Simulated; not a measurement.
# Bi2Te3: rigid cleavage, part 2 of 3

This session takes Bi2Te3 and sets out to open the crystal across a (0 0 1) plane.

DFT PBE, scalar-relativistic, plane waves, PAW.

## Step 11: d = -0.30 Å

Input file input.yaml:

```yaml
crystal:
  lattice:
    - [-4.4465493992, 0.0, 0.0]
    - [-2.2232746996, -3.8508247389, 0.0]
    - [0.0, 0.0, 31.8686732172]
  atoms:
    - { symbol: Bi, position: [0.6666666667, 0.6666666667, 0.5691992302] }
    - { symbol: Bi, position: [1.0, 0.0, 0.2327280191] }
    - { symbol: Bi, position: [0.3333333333, 0.3333333333, 0.9056704412] }
    - { symbol: Bi, position: [0.6666666667, 0.6666666667, 0.7767192612] }
    - { symbol: Bi, position: [1.0, 0.0, 0.4402480502] }
    - { symbol: Bi, position: [0.3333333333, 0.3333333333, 0.1037768391] }
    - { symbol: Te, position: [0.6666666667, 0.6666666667, 0.1682524291] }
    - { symbol: Te, position: [0.0, 0.0, 0.8411948512] }
    - { symbol: Te, position: [0.3333333333, 0.3333333333, 0.5047236402] }
    - { symbol: Te, position: [0.6666666667, 0.6666666667, 0.386319408] }
    - { symbol: Te, position: [1.0, 1.0, 0.049848197] }
    - { symbol: Te, position: [0.3333333333, 0.3333333333, 0.7227906191] }
    - { symbol: Te, position: [0.6666666667, 0.6666666667, 0.9595990833] }
    - { symbol: Te, position: [1.0, 0.0, 0.6231278723] }
    - { symbol: Te, position: [0.3333333333, 0.3333333333, 0.2866566612] }
basis:
  ecutwfc: 420
kpoints:
  mp_grid: { grid: [9, 9, 1] }
hamiltonian:
  xc: pbe
scf:
  occupations: { method: gaussian, width: 0.05 }
output:
  forces: true
  stress: true
  eigenvalues: true
```

Run with:

```
dft run input.yaml --threads 2 --pin off --max-ram 5120MiB --backend cpu --events-out ev --progress --plain --runs-dir out
```

Output (excerpt; [...] marks lines left out):

```text
[...]
SCF converged after 9 iterations
Free energy (F): -137202.527075 eV
[...]
E sigma→0 (E₀):  -137202.527075 eV
Fermi energy:    8.285430 eV
[...]
--- Forces (eV/Å), atoms counted from 1 ---
  atom   1  Bi    -0.00000000     0.00000000    -0.00105132
  atom   2  Bi    -0.00000000     0.00000000     0.00293268
  atom   3  Bi     0.00000000     0.00000000    -0.03813503
[...]
  atom   5  Bi    -0.00000000    -0.00000000     0.00105132
  atom   6  Bi     0.00000000    -0.00000000     0.03813503
  atom   7  Te     0.00000000     0.00000000    -0.00026732
  atom   8  Te     0.00000000    -0.00000000     0.00026732
[...]
--- Stress (GPa, compression-positive) ---
        0.083323       0.000000       0.000000
        0.000000       0.083323      -0.000000
        0.000000      -0.000000       0.079627
  P = ⅓ Tr σ = 0.0821 GPa (0.821 kbar)
--- Band table (eV; the first three rows and the last of 12) ---
[...]
```

It took 13 s on 2 threads of AMD EPYC 9R45 (Zen 5), shared host; peak memory 1.6 GiB.

## Step 12: The same system, input altered

Edit input.yaml of step 11 so:

```diff
@@ -24,3 +24,3 @@
 kpoints:
-  mp_grid: { grid: [9, 9, 1] }
+  mp_grid: { grid: [9, 9, 1], kspacing: 0.3 }
 hamiltonian:
@@ -29,5 +29,6 @@
   occupations: { method: gaussian, width: 0.05 }
+  max_iter: 80
 output:
   forces: true
+  eigenvalues: true
   stress: true
-  eigenvalues: true
```

Run with:

```
dft run input.yaml --threads 2 --pin off --max-ram 5120MiB --backend cpu --events-out ev --progress --plain --runs-dir out
```

Output:

```text
Error: invalid value for `kpoints.mp_grid.kspacing`: mutually exclusive with `grid` — set one or the other
```

It took 0.05 s on 2 threads of AMD EPYC 9R45 (Zen 5), shared host; peak memory 0.1 GiB.

## Step 13: What went wrong

The run ended at the input check. Its message: «invalid value for `kpoints.mp_grid.kspacing`: mutually exclusive with `grid` — set one or the other»

Look at the input: kpoints.mp_grid.kspacing is 0.3. No mesh follows from the k-point block as it stands.

The cure: delete kpoints.mp_grid.kspacing.

## Step 14: d = 0.25 Å

Input file input.yaml:

```yaml
crystal:
  lattice:
    - [-4.4465493992, 0.0, 0.0]
    - [-2.2232746996, -3.8508247389, 0.0]
    - [0.0, 0.0, 32.4186732172]
  atoms:
    - { symbol: Bi, position: [0.6666666667, 0.6666666667, 0.5595424631] }
    - { symbol: Bi, position: [1.0, 0.0, 0.2287796647] }
    - { symbol: Bi, position: [0.3333333333, 0.3333333333, 0.8903052614] }
    - { symbol: Bi, position: [0.6666666667, 0.6666666667, 0.7635418066] }
    - { symbol: Bi, position: [1.0, 0.0, 0.4327790083] }
    - { symbol: Bi, position: [0.3333333333, 0.3333333333, 0.1020162099] }
    - { symbol: Te, position: [0.6666666667, 0.6666666667, 0.1653979373] }
    - { symbol: Te, position: [0.0, 0.0, 0.826923534] }
    - { symbol: Te, position: [0.3333333333, 0.3333333333, 0.4961607357] }
    - { symbol: Te, position: [0.6666666667, 0.6666666667, 0.3797652942] }
    - { symbol: Te, position: [1.0, 1.0, 0.0490024958] }
    - { symbol: Te, position: [0.3333333333, 0.3333333333, 0.7105280926] }
    - { symbol: Te, position: [0.6666666667, 0.6666666667, 0.9433189755] }
    - { symbol: Te, position: [1.0, 0.0, 0.6125561772] }
    - { symbol: Te, position: [0.3333333333, 0.3333333333, 0.2817933788] }
basis:
  ecutwfc: 420
kpoints:
  mp_grid: { grid: [9, 9, 1] }
hamiltonian:
  xc: pbe
scf:
  occupations: { method: gaussian, width: 0.05 }
output:
  forces: true
  stress: true
  eigenvalues: true
  write_density: true
  write_potential: true
  elf: true
  volumetric_format: npy
```

Run with:

```
dft run input.yaml --threads 2 --pin off --max-ram 5120MiB --backend cpu --events-out ev --progress --plain --runs-dir out
```

Output:

```text
[... 35 lines left out ...]
SCF 1 converged in 10 iterations: F = -137202.529415 eV  dr2 = 3.16e-8
SCF converged after 10 iterations
Free energy (F): -137202.529415 eV
Harris-Foulkes:  -137202.529415 eV  (|F-HF|=3.84e-9)
Internal energy: -137202.529415 eV  (E = F + TS)
E sigma→0 (E₀):  -137202.529415 eV
Fermi energy:    8.011093 eV
--- Per-component energies (eV) ---
  E_band       = -3244.775053
  E_kinetic    = 3424.445194
  E_local      = -22853.499962  (includes V_loc(G=0)·N_el)
  E_nonlocal   = 574.988776
  E_hartree    = 11272.085691
  E_xc         = -2024.886640
  E_vxc        = -1799.337478  (∫ρ·V_xc dr)
  E_paw        = -105937.858029  (= ΣΔE_a)
  E_vpaw       = -5135.536209  (= ΣTr[D̂ρ^β])
  E_aug_tail   = -0.004262  (compensation charges beyond the density's cutoff)
  E_ewald      = -21657.800182
  E_smearing   = -0.000000  (= −TS)
  E_closure    = 0.000000  (closes the sum)
  Σ components = -137202.529415   (vs F -137202.529415, Δ=0.00e0)
--- Forces (eV/Å), atoms counted from 1 ---
  atom   1  Bi     0.00000000     0.00000000    -0.00043172
  atom   2  Bi    -0.00000000     0.00000000    -0.00298501
  atom   3  Bi    -0.00000000     0.00000000     0.02054020
  atom   4  Bi    -0.00000000    -0.00000000     0.00298501
  atom   5  Bi    -0.00000000    -0.00000000     0.00043172
  atom   6  Bi     0.00000000    -0.00000000    -0.02054020
  atom   7  Te     0.00000000     0.00000000     0.00109289
  atom   8  Te    -0.00000000     0.00000000    -0.00109289
  atom   9  Te     0.00000000     0.00000000     0.00000000
  atom  10  Te     0.00000000     0.00000000    -0.00437124
  atom  11  Te     0.00000000     0.00000000    -0.00012323
  atom  12  Te     0.00000000     0.00000000    -0.00622970
  atom  13  Te    -0.00000000    -0.00000000     0.00012323
  atom  14  Te     0.00000000    -0.00000000     0.00437124
  atom  15  Te    -0.00000000    -0.00000000     0.00622970
  max |Σ_I F_I| component: 3.47e-18 eV/Å
--- Stress (GPa, compression-positive) ---
       -0.031482       0.000000       0.000000
       -0.000000      -0.031482       0.000000
        0.000000       0.000000      -0.046746
  P = ⅓ Tr σ = -0.0366 GPa (-0.366 kbar)
--- Band table (eV; the first three rows and the last of 12) ---
  k-point 0: bands = ["-28.5286", "-28.5286", "-28.5286", "-28.5286", "-28.5268", "-28.5268", "-28.5268", "-28.5268", "-28.5158", "-28.5158", "-28.5158", "-28.5158", "-28.5140", "-28.5140", "-28.5140", "-28.5140", "-28.5102", "-28.5102", "-28.5087", "-28.5087", "-28.5062", "-28.5062", "-28.5062", "-28.5062", "-28.4908", "-28.4908", "-28.4903", "-28.4903", "-28.4840", "-28.4838", "-28.3867", "-28.3823", "-28.3823", "-28.3799", "-28.3799", "-28.3755", "-28.3755", "-28.3755", "-28.3755", "-28.3505", "-28.3505", "-28.3461", "-28.3461", "-28.3461", "-28.3461", "-15.1652", "-15.1652", "-15.1652", "-15.1652", "-15.1646", "-15.1646", "-15.1634", "-15.1634", "-15.1634", "-15.1634", "-15.1633", "-15.1633", "-15.1585", "-15.1585", "-15.1582", "-15.1573", "-15.1573", "-15.1572", "-15.1549", "-15.1549", "-15.1549", "-15.1549", "-15.1546", "-15.1546", "-15.1535", "-15.1535", "-15.1535", "-15.1535", "-15.1534", "-15.1534", "-4.9944", "-4.9609", "-4.9560", "-4.5386", "-4.5200", "-4.4552", "-2.9606", "-2.8404", "-2.8234", "-1.2662", "-1.2197", "-0.9712", "-0.2249", "-0.0264", "-0.0037", "5.6172", "5.6601", "6.0272", "6.0276", "6.3200", "6.3200", "6.3313", "6.3313", "6.3576", "6.3576", "6.4387", "6.4723", "6.5125", "6.5125", "6.5822", "6.5822", "6.5884", "6.5884", "7.0903", "7.0903", "7.1081", "7.1081", "7.1715", "7.1715", "7.4704", "7.5554", "7.7190", "8.3032", "8.4735", "8.5045", "8.8954", "8.8954", "9.0243", "9.0243", "9.0448", "9.0448", "9.7344", "9.7427", "9.8253", "9.8758", "9.8758", "9.9023", "9.9023", "10.0268", "10.0268", "12.9948", "13.0484", "13.0690", "13.7108", "13.7782", "13.8335"]
  k-point 1: bands = ["-28.5285", "-28.5285", "-28.5284", "-28.5284", "-28.5268", "-28.5268", "-28.5267", "-28.5267", "-28.5158", "-28.5158", "-28.5158", "-28.5158", "-28.5140", "-28.5140", "-28.5140", "-28.5140", "-28.5101", "-28.5101", "-28.5086", "-28.5086", "-28.5062", "-28.5062", "-28.5061", "-28.5061", "-28.4908", "-28.4908", "-28.4903", "-28.4903", "-28.4839", "-28.4838", "-28.3866", "-28.3822", "-28.3822", "-28.3800", "-28.3799", "-28.3756", "-28.3756", "-28.3755", "-28.3755", "-28.3505", "-28.3504", "-28.3461", "-28.3461", "-28.3460", "-28.3460", "-15.1659", "-15.1659", "-15.1654", "-15.1641", "-15.1641", "-15.1640", "-15.1640", "-15.1640", "-15.1635", "-15.1623", "-15.1623", "-15.1621", "-15.1578", "-15.1578", "-15.1575", "-15.1567", "-15.1567", "-15.1566", "-15.1555", "-15.1555", "-15.1552", "-15.1550", "-15.1550", "-15.1546", "-15.1541", "-15.1541", "-15.1539", "-15.1534", "-15.1534", "-15.1533", "-4.8929", "-4.8599", "-4.8551", "-4.4443", "-4.4260", "-4.3624", "-2.9017", "-2.7857", "-2.7693", "-1.2979", "-1.2541", "-1.0277", "-0.3623", "-0.1942", "-0.1739", "5.3082", "5.3634", "5.3751", "5.4756", "5.5431", "5.6699", "6.0056", "6.0443", "6.0542", "6.0767", "6.1785", "6.2441", "6.2632", "6.3692", "6.3934", "6.4590", "6.4812", "6.6880", "7.1219", "7.1272", "7.1916", "7.2063", "7.2295", "7.3654", "7.4199", "7.4439", "7.6792", "8.5521", "8.7939", "8.8725", "9.0657", "9.1279", "9.1987", "9.2281", "9.2800", "9.3168", "9.7691", "9.8319", "9.9571", "10.0408", "10.1068", "10.2103", "10.3585", "10.4083", "10.4884", "12.8741", "12.9097", "12.9921", "13.2328", "13.2699", "13.3549"]
  k-point 2: bands = ["-28.5285", "-28.5285", "-28.5282", "-28.5282", "-28.5268", "-28.5268", "-28.5264", "-28.5264", "-28.5159", "-28.5159", "-28.5159", "-28.5159", "-28.5141", "-28.5141", "-28.5140", "-28.5140", "-28.5099", "-28.5099", "-28.5085", "-28.5085", "-28.5062", "-28.5061", "-28.5059", "-28.5058", "-28.4909", "-28.4908", "-28.4904", "-28.4903", "-28.4838", "-28.4837", "-28.3865", "-28.3821", "-28.3821", "-28.3801", "-28.3800", "-28.3757", "-28.3757", "-28.3756", "-28.3756", "-28.3505", "-28.3501", "-28.3461", "-28.3461", "-28.3457", "-28.3457", "-15.1682", "-15.1682", "-15.1678", "-15.1663", "-15.1663", "-15.1661", "-15.1615", "-15.1615", "-15.1611", "-15.1598", "-15.1598", "-15.1597", "-15.1578", "-15.1578", "-15.1575", "-15.1560", "-15.1560", "-15.1558", "-15.1552", "-15.1552", "-15.1550", "-15.1546", "-15.1546", "-15.1541", "-15.1537", "-15.1537", "-15.1536", "-15.1528", "-15.1528", "-15.1527", "-4.5947", "-4.5635", "-4.5585", "-4.1720", "-4.1537", "-4.0951", "-2.7489", "-2.6529", "-2.6292", "-1.4442", "-1.3787", "-1.2367", "-0.7513", "-0.6717", "-0.6248", "4.2946", "4.3864", "4.4488", "5.0184", "5.1097", "5.2602", "5.2820", "5.3931", "5.5241", "5.5408", "5.5905", "5.6799", "5.9439", "5.9772", "6.0986", "6.1170", "6.1872", "6.5659", "6.7581", "6.8029", "6.9631", "7.0942", "7.1237", "7.2390", "7.3436", "7.3864", "7.5875", "8.7356", "9.0600", "9.1198", "9.3550", "9.4605", "9.4754", "9.5984", "9.7506", "9.9613", "10.3015", "10.4066", "10.4178", "10.4407", "10.5896", "10.6253", "11.0144", "11.1371", "11.3510", "12.1746", "12.2338", "12.3032", "13.2965", "13.4110", "13.5113"]
  k-point 11: bands = ["-28.5280", "-28.5280", "-28.5279", "-28.5279", "-28.5263", "-28.5263", "-28.5262", "-28.5262", "-28.5162", "-28.5162", "-28.5159", "-28.5159", "-28.5144", "-28.5144", "-28.5140", "-28.5140", "-28.5096", "-28.5096", "-28.5081", "-28.5081", "-28.5058", "-28.5056", "-28.5056", "-28.5056", "-28.4911", "-28.4907", "-28.4907", "-28.4903", "-28.4834", "-28.4834", "-28.3862", "-28.3818", "-28.3818", "-28.3802", "-28.3802", "-28.3758", "-28.3757", "-28.3757", "-28.3757", "-28.3499", "-28.3499", "-28.3455", "-28.3455", "-28.3455", "-28.3455", "-15.1676", "-15.1676", "-15.1670", "-15.1670", "-15.1668", "-15.1668", "-15.1653", "-15.1653", "-15.1651", "-15.1613", "-15.1613", "-15.1612", "-15.1548", "-15.1548", "-15.1546", "-15.1546", "-15.1540", "-15.1540", "-15.1539", "-15.1538", "-15.1538", "-15.1533", "-15.1533", "-15.1532", "-15.1509", "-15.1509", "-15.1506", "-15.1506", "-15.1505", "-15.1505", "-2.8641", "-2.8641", "-2.8601", "-2.8584", "-2.8584", "-2.8567", "-2.5131", "-2.5131", "-2.5124", "-2.5116", "-2.4975", "-2.4947", "-2.4947", "-2.4846", "-2.4846", "3.5730", "3.5850", "3.5850", "3.9862", "3.9862", "3.9960", "4.0800", "4.0868", "4.0868", "4.4982", "4.5161", "4.5161", "5.2317", "5.2317", "5.2736", "5.2748", "5.3116", "5.3116", "6.4139", "6.4237", "6.4237", "6.8803", "6.8803", "6.9217", "7.2386", "7.2556", "7.2556", "9.3260", "9.3297", "9.3297", "10.0302", "10.0302", "10.0577", "10.0958", "10.0964", "10.0964", "11.3868", "11.3868", "11.3927", "11.6988", "11.6988", "11.7253", "12.0233", "12.0233", "12.0260", "13.5302", "13.5302", "13.5460", "13.9934", "14.0012", "14.0012"]
```

Run time: 18 s. Hardware: 2 threads of AMD EPYC 9R45 (Zen 5), shared host; peak memory 1.5 GiB.

Density in a lattice plane of the grid's cell (edges 4.45 and 32.42 Å, at 0.000 of the third edge), which holds Bi and Te.

Values in e/Å³, 12 rows by 6 columns:
```
 0.02  0.04  0.16  0.28  0.16  0.04
14.64  1.57  0.16  0.05  0.16  1.57
 0.02  0.04  0.15  0.27  0.15  0.04
 0.07  0.05  0.04  0.04  0.04  0.05
 0.67  0.37  0.15  0.12  0.15  0.37
 0.03  0.05  0.16  0.27  0.16  0.05
 4.71  1.05  0.15  0.10  0.15  1.05
 0.01  0.01  0.03  0.05  0.03  0.01
 2.87  0.68  0.15  0.12  0.15  0.68
 0.04  0.06  0.16  0.27  0.17  0.06
 0.43  0.27  0.15  0.15  0.15  0.27
 0.10  0.06  0.03  0.02  0.03  0.06
```
Columns run along the first of these edges and rows up along the second, over one cell in 6 and 12 even steps from the bottom left corner. Atoms in the plane (fractional): Bi at (0.00, 0.23), Bi at (0.00, 0.43), Te at (0.00, 0.83), Te at (0.00, 0.05), Te at (0.00, 0.61).

ELF in the same plane.

Values, 12 rows by 6 columns:
```
0.02 0.10 0.40 0.54 0.40 0.10
0.06 0.42 0.58 0.07 0.58 0.42
0.03 0.07 0.29 0.39 0.29 0.07
0.43 0.17 0.07 0.21 0.07 0.17
0.45 0.59 0.37 0.24 0.37 0.59
0.04 0.14 0.60 0.67 0.60 0.14
0.23 0.43 0.31 0.33 0.31 0.43
0.01 0.02 0.06 0.09 0.06 0.02
0.36 0.40 0.35 0.43 0.35 0.40
0.06 0.14 0.60 0.67 0.60 0.14
0.51 0.60 0.33 0.27 0.33 0.60
0.70 0.42 0.04 0.03 0.04 0.42
```
Columns run along the first of these edges and rows up along the second, over one cell in 6 and 12 even steps from the bottom left corner. Atoms in the plane (fractional): Bi at (0.00, 0.23), Bi at (0.00, 0.43), Te at (0.00, 0.83), Te at (0.00, 0.05), Te at (0.00, 0.61).

Both are smooth fields of the valence electrons: close to the nuclei they are not physical.

The highest ELF values outside the cores: 0.78 beside Te, off the lines to its neighbours, 1.4 Å from Te; 0.68 on the Te–Bi line, 1.3 Å from Te.

## Step 15: d = 1.50 Å

Input file input.yaml:

```yaml
crystal:
  lattice:
    - [-4.4465493992, 0.0, 0.0]
    - [-2.2232746996, -3.8508247389, 0.0]
    - [0.0, 0.0, 33.6686732172]
  atoms:
    - { symbol: Bi, position: [0.6666666667, 0.6666666667, 0.5387686098] }
    - { symbol: Bi, position: [1.0, 0.0, 0.2202858765] }
    - { symbol: Bi, position: [0.3333333333, 0.3333333333, 0.857251343] }
    - { symbol: Bi, position: [0.6666666667, 0.6666666667, 0.7351941717] }
    - { symbol: Bi, position: [1.0, 0.0, 0.4167114384] }
    - { symbol: Bi, position: [0.3333333333, 0.3333333333, 0.0982287051] }
    - { symbol: Te, position: [0.6666666667, 0.6666666667, 0.1592572908] }
    - { symbol: Te, position: [0.0, 0.0, 0.7962227574] }
    - { symbol: Te, position: [0.3333333333, 0.3333333333, 0.4777400241] }
    - { symbol: Te, position: [0.6666666667, 0.6666666667, 0.365665938] }
    - { symbol: Te, position: [1.0, 1.0, 0.0471832047] }
    - { symbol: Te, position: [0.3333333333, 0.3333333333, 0.6841486713] }
    - { symbol: Te, position: [0.6666666667, 0.6666666667, 0.9082968435] }
    - { symbol: Te, position: [1.0, 0.0, 0.5898141102] }
    - { symbol: Te, position: [0.3333333333, 0.3333333333, 0.2713313769] }
basis:
  ecutwfc: 420
kpoints:
  mp_grid: { grid: [9, 9, 1] }
hamiltonian:
  xc: pbe
scf:
  occupations: { method: gaussian, width: 0.05 }
output:
  forces: true
  stress: true
  eigenvalues: true
```

Run with:

```
dft run input.yaml --threads 2 --pin off --max-ram 5120MiB --backend cpu --events-out ev --progress --plain --runs-dir out
```

Output (excerpt; [...] marks lines left out):

```text
Warning: RAYON_NUM_THREADS=2 ignored (pool sized by the plan → 2); use --threads N
[...]
Pseudopotentials: kind: paw
Pseudopotential: Bi, paw, valence charge 15, recommended cutoff 420 eV (normal), Bi.paw
Pseudopotential: Te, paw, valence charge 16, recommended cutoff 420 eV (normal), Te.paw
Functional definition: PBE
[...]
Crystal: 15 atoms, lattice volume = 576.505 Å³
[...]
  atom   5  Bi     0.00000000    -0.00000000     0.00008057
  atom   6  Bi     0.00000000    -0.00000000    -0.05625989
  atom   7  Te     0.00000000     0.00000000     0.00466840
  atom   8  Te    -0.00000000    -0.00000000    -0.00466840
[...]
--- Stress (GPa, compression-positive) ---
       -0.082743       0.000000       0.000000
        0.000000      -0.082743       0.000000
        0.000000       0.000000      -0.060988
  P = ⅓ Tr σ = -0.0755 GPa (-0.755 kbar)
--- Band table (eV; the first three rows and the last of 12) ---
[...]
```

Run time: 13 s. Hardware: 2 threads of AMD EPYC 9R45 (Zen 5), shared host; peak memory 1.6 GiB.

(Part 2 of 3 ends here.)
